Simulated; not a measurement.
**Os: response to strain**

Os is deformed so: zz strain of +2 %. What stress and forces result, by LAPW, PAW and all-electron datasets made for the crystal?

Method: DFT PBE, scalar-relativistic.

**1. The system as given**

Symmetry: Fm-3m, No. 225, cubic system. Conventional cell: a = 3.890 Å, b = 3.890 Å, c = 3.890 Å, α = 90.00°, β = 90.00°, γ = 90.00°. Os (site symmetry m-3m) is surrounded by 12 Os at 2.75 Å.

Structure file:

```cif
data_structure
_symmetry_space_group_name_H-M 'P 1'
_symmetry_Int_Tables_number 1
_cell_length_a 2.7506
_cell_length_b 2.7506
_cell_length_c 2.7506
_cell_angle_alpha 60.000
_cell_angle_beta 60.000
_cell_angle_gamma 60.000
_cell_volume 14.72
loop_
_atom_site_label
_atom_site_type_symbol
_atom_site_fract_x
_atom_site_fract_y
_atom_site_fract_z
_atom_site_occupancy
Os1 Os 0.00000 0.00000 0.00000 1
```

**2. The deformed structure**

Space group Fm-3m before, I4/mmm after.

**3. LAPW, all electrons**

input.yaml

```yaml
crystal:
  lattice:
    - [0.0, 1.945, 1.9839]
    - [1.945, 0.0, 1.9839]
    - [1.945, 1.945, 0.0]
  atoms:
    - { symbol: Os, position: [0.0, 0.0, 0.0] }
kpoints:
  mp_grid: { grid: [14, 14, 14] }
  band_path:
    path:
      - [0.0, 0.0, 0.0]
      - [0.0, 0.5, 0.5]
      - [0.25, 0.75, 0.5]
      - [0.0, 0.5, 0.0]
      - [0.0, 0.0, 0.0]
      - [0.5, 0.5, 0.0]
      - [0.3701460977, 0.6298539023, 0.0]
      - [-0.3701460977, 0.3701460977, 0.0]
      - [0.0, 0.0, 0.0]
    npoints: 5
scf:
  occupations: { method: fermi_dirac, width: 0.05 }
hamiltonian:
  xc: pbe
  pseudopotentials: { kind: all_electron, lapw: { basis_error: 0.0005 } }
output:
  forces: true
  stress: true
  eigenvalues: true
```

Command:

```bash
dft run input.yaml --threads 1 --pin off --max-ram 3072MiB --backend cpu --events-out ev --progress --plain --runs-dir out
```

The log of the run, shortened:

```text
LAPW: plane waves up to 8.821 Å⁻¹, error target 5.0e-4 eV per atom; small_component_spin mean_spin; Os in spheres of 1.375 Å, 40 of its electrons in bands, Dirac shells []
[...]
Pseudopotentials: kind: all_electron
Pseudopotential: Os, LAPW, valence charge 40, Koelling and Harmon's equation, gaussian nucleus
Functional definition: PBE
[...]
Crystal: 1 atoms, lattice volume = 15.010 Å³
Basis set: ecut = 296.4343836461566 eV, 169 PW (Γ), exchange–correlation at level 2
Bands: 24, of which v1, the nominal top of the filled ones, is band 20 counted from 1 (19 counted from 0)
Symmetry: 16 space group operations
Space group: I4/mmm (ITA 139), of the structure as read, at distance tolerance 2.5e-5 Å
k-points: 244 of 2744
[...]
SCF iter   1: F=—  HF=-469425.890285 eV  |F-HF|=—  |Δ(HF+E_count)|=         —  Δρ=2.51e-2  dr2=4.36e-2  ethr=1.08e-4  ⟨swp⟩=3.0  Hψ=37307  notcnv=0
[...]
the basis was enlarged: its passes take 157.1 KiB over the memory plan, 1 of 1 planned eigensolver slots
[...]
SCF iter   8: F=-469425.733872 eV  HF=-469425.733872 eV  |F-HF|=2.03e-8  |Δ(HF+E_count)|=   8.67e-8  Δρ=1.69e-5  dr2=3.67e-8  ethr=1.48e-9  ⟨swp⟩=2.0  Hψ=17150  notcnv=0
[...]
NSCF: frozen V_eff on 41 k-points
SCF converged after 8 iterations
Free energy (F): -469425.733872 eV
[...]
E sigma→0 (E₀):  -469425.728760 eV
Entropy (-TS):   -0.010223 eV (-10.223 meV/atom)
Fermi energy:    30.003407 eV
[...]
--- Forces (eV/Å), atoms counted from 1 ---
  atom   1  Os     0.00000000     0.00000000     0.00000000
[...]
--- Stress (GPa, compression-positive) ---
      -14.100547       0.000000       0.000000
        0.000000     -14.100547       0.000000
        0.000000       0.000000     -19.266766
  P = ⅓ Tr σ = -15.8226 GPa (-158.226 kbar)
--- Band table (eV; the first three rows and the last of 244) ---
  k-point 0: bands = ["-237.3612", "-237.3596", "-237.3596", "-237.3491", "-237.3396", "-56.3501", "-16.9280", "-16.9061", "-16.9061", "-16.9028", "-16.8995", "-16.8974", "-16.8974", "-15.3234", "-15.3190", "-15.3190", "19.8172", "27.1591", "27.4257", "27.4257", "29.9074", "30.2513", [...]
[...]
```

It took 29 s on 1 thread of Arm Neoverse V2, shared host; peak memory 0.48 GiB.

Result: pressure -15.82 GPa; no gap.

**4. PAW on the default files**

input.yaml

```yaml
crystal:
  lattice:
    - [0.0, 1.945, 1.9839]
    - [1.945, 0.0, 1.9839]
    - [1.945, 1.945, 0.0]
  atoms:
    - { symbol: Os, position: [0.0, 0.0, 0.0] }
kpoints:
  mp_grid: { grid: [14, 14, 14] }
scf:
  occupations: { method: fermi_dirac, width: 0.05 }
hamiltonian:
  xc: pbe
  pseudopotentials: { kind: paw }
output:
  forces: true
  stress: true
  eigenvalues: true
  efg: { contact_densities: true }
```

Command:

```bash
dft run input.yaml --threads 1 --pin off --max-ram 3072MiB --backend cpu --events-out ev --progress --plain --runs-dir out
```

The log of the run, shortened:

```text
Os: output.efg is read without spin–orbit coupling, which moves field gradients at and beside such atoms by some per cent and up to a factor of two; PAW files take it under magnetization.noncollinear and magnetization.spin_orbit
[...]
Pseudopotentials: kind: paw
Pseudopotential: Os, paw, valence charge 16, recommended cutoff 420 eV (normal)
[... 1 set-up line as earlier in the session ...]
[...]
Crystal: 1 atoms, lattice volume = 15.010 Å³
Basis set: ecut = 420 eV, 291 PW (Γ), exchange–correlation on 40×40×40 points (8 copies of the dense FFT grid, shifted against one another)
Bands: 12, of which v1, the nominal top of the filled ones, is band 8 counted from 1 (7 counted from 0)
[... 2 set-up lines as earlier in the session ...]
k-points: 244 of 2744
[...]
SCF converged after 6 iterations
Free energy (F): -11384.367577 eV
[...]
E sigma→0 (E₀):  -11384.362467 eV
Entropy (-TS):   -0.010220 eV (-10.220 meV/atom)
Fermi energy:    23.745786 eV
[...]
--- Forces (eV/Å), atoms counted from 1 ---
  atom   1  Os    -0.00000000    -0.00000000    -0.00000000
[...]
--- Stress (GPa, compression-positive) ---
      -14.127183       0.000000       0.000000
        0.000000     -14.127183       0.000000
        0.000000       0.000000     -19.299335
  P = ⅓ Tr σ = -15.8512 GPa (-158.512 kbar)
--- PAW observables at the nuclei: V_zz in 10²¹ V/m², potentials from the cell's mean, atoms counted from 1 ---
  atom   1  Os V_zz =    +0.158704   η = 0.0000   by run symmetry: allowed
            electrostatic potential = -15467.377022 V   contact ρ = 10311535.335617 e/Å³
--- Band table (eV; the first three rows and the last of 244) ---
  k-point 0: bands = ["-62.6028", "-21.5795", "-21.5752", "-21.5752", "13.5536", "20.8999", "21.1665", "21.1665", "23.6490", "23.9929", "37.2177", "42.1417"]
[...]
```

Wall time 3.5 s (1 thread of Arm Neoverse V2, shared host); peak memory 0.35 GiB.

Result: pressure -15.85 GPa; no gap; Vzz Os 0.16 (η = 0.00) (10²¹ V/m²).

**5. All-electron PAW on datasets made for the crystal**

Changes to input.yaml since step 4:

```diff
@@ -13,3 +13,3 @@
   xc: pbe
-  pseudopotentials: { kind: paw }
+  pseudopotentials: { kind: all_electron, datasets: crystal }
 output:
```

Command:

```bash
dft run input.yaml --threads 1 --pin off --max-ram 3072MiB --backend cpu --events-out ev --progress --plain --runs-dir out
```

The log of the run, shortened:

```text
[...]
Os: output.efg is read without spin–orbit coupling, which moves field gradients at and beside such atoms by some per cent and up to a factor of two; PAW files take it under magnetization.noncollinear and magnetization.spin_orbit
[...]
[... 1 set-up line as earlier in the session ...]
Pseudopotential: Os, paw, valence charge 30, recommended cutoff 300 eV (normal), Koelling and Harmon's equation, gaussian nucleus
[... 1 set-up line as earlier in the session ...]
[...]
Crystal: 1 atoms, lattice volume = 15.010 Å³
Basis set: ecut = 300 eV, 169 PW (Γ), exchange–correlation on 32×32×32 points (8 copies of the dense FFT grid, shifted against one another)
Bands: 8, of which v1, the nominal top of the filled ones, is band 4 counted from 1 (3 counted from 0)
[... 2 set-up lines as earlier in the session ...]
k-points: 244 of 2744
[...]
Fermi energy:    30.003368 eV
[...]
  The terms above E_closure are by the made datasets' own strengths, without shells solved beside the bands.
--- Forces (eV/Å), atoms counted from 1 ---
  atom   1  Os     0.00000000     0.00000000    -0.00000000
[...]
--- Stress (GPa, compression-positive) ---
      -14.100543       0.000000       0.000000
        0.000000     -14.100543      -0.000000
        0.000000       0.000000     -19.267009
  P = ⅓ Tr σ = -15.8227 GPa (-158.227 kbar)
  It holds what live shells' own plane waves past their cutoff add
--- PAW observables at the nuclei: V_zz in 10²¹ V/m², potentials from the cell's mean, atoms counted from 1 ---
  atom   1  Os V_zz =    +0.147981   η = 0.0000   by run symmetry: allowed
            electrostatic potential = -15467.391381 V   contact ρ = 10306047.372644 e/Å³
--- Band table (eV; the first three rows and the last of 244) ---
  k-point 0: bands = ["19.8172", "27.1591", "27.4257", "27.4257", "29.9072", "30.2513", "43.4640"]
[...]
```

It took 9.9 s on 1 thread of Arm Neoverse V2, shared host; peak memory 0.48 GiB.

Read from it: pressure -15.82 GPa; no gap; Vzz Os 0.15 (η = 0.00) (10²¹ V/m²).

**6. Stress and forces compared**

Stress (GPa, compression positive):

```csv
method,xx,yy,zz,yz,xz,xy
LAPW,-14.10,-14.10,-19.27,0.00,0.00,0.00
PAW,-14.13,-14.13,-19.30,0.00,0.00,0.00
crystal datasets,-14.10,-14.10,-19.27,0.00,0.00,0.00
```

| method | pressure (GPa) | Vzz Os (10²¹ V/m²) | SCF cycles, all passes |
| --- | --- | --- | --- |
| LAPW | -15.82 | – | 8 |
| PAW | -15.85 | 0.16 | 6 |
| crystal datasets | -15.82 | 0.15 | 7 |

**7. Results**

| quantity | value |
| --- | --- |
| pressure | LAPW -15.82, PAW -15.85, crystal datasets -15.82 GPa |
| largest shear or deviatoric stress (LAPW) | 3.44 GPa |

The largest part of the stress beyond the pressure is 3.44 GPa in size, in the zz component. No run of the undeformed cell stands beside it, so the pressure holds what the given cell had before the change. PAW: stress within 0.03 GPa of LAPW. Crystal datasets: stress within 0.01 GPa of LAPW. Spin-orbit coupling is left out, though the cell holds Os; in elements this heavy it can shift bands and gaps by tenths of an eV.
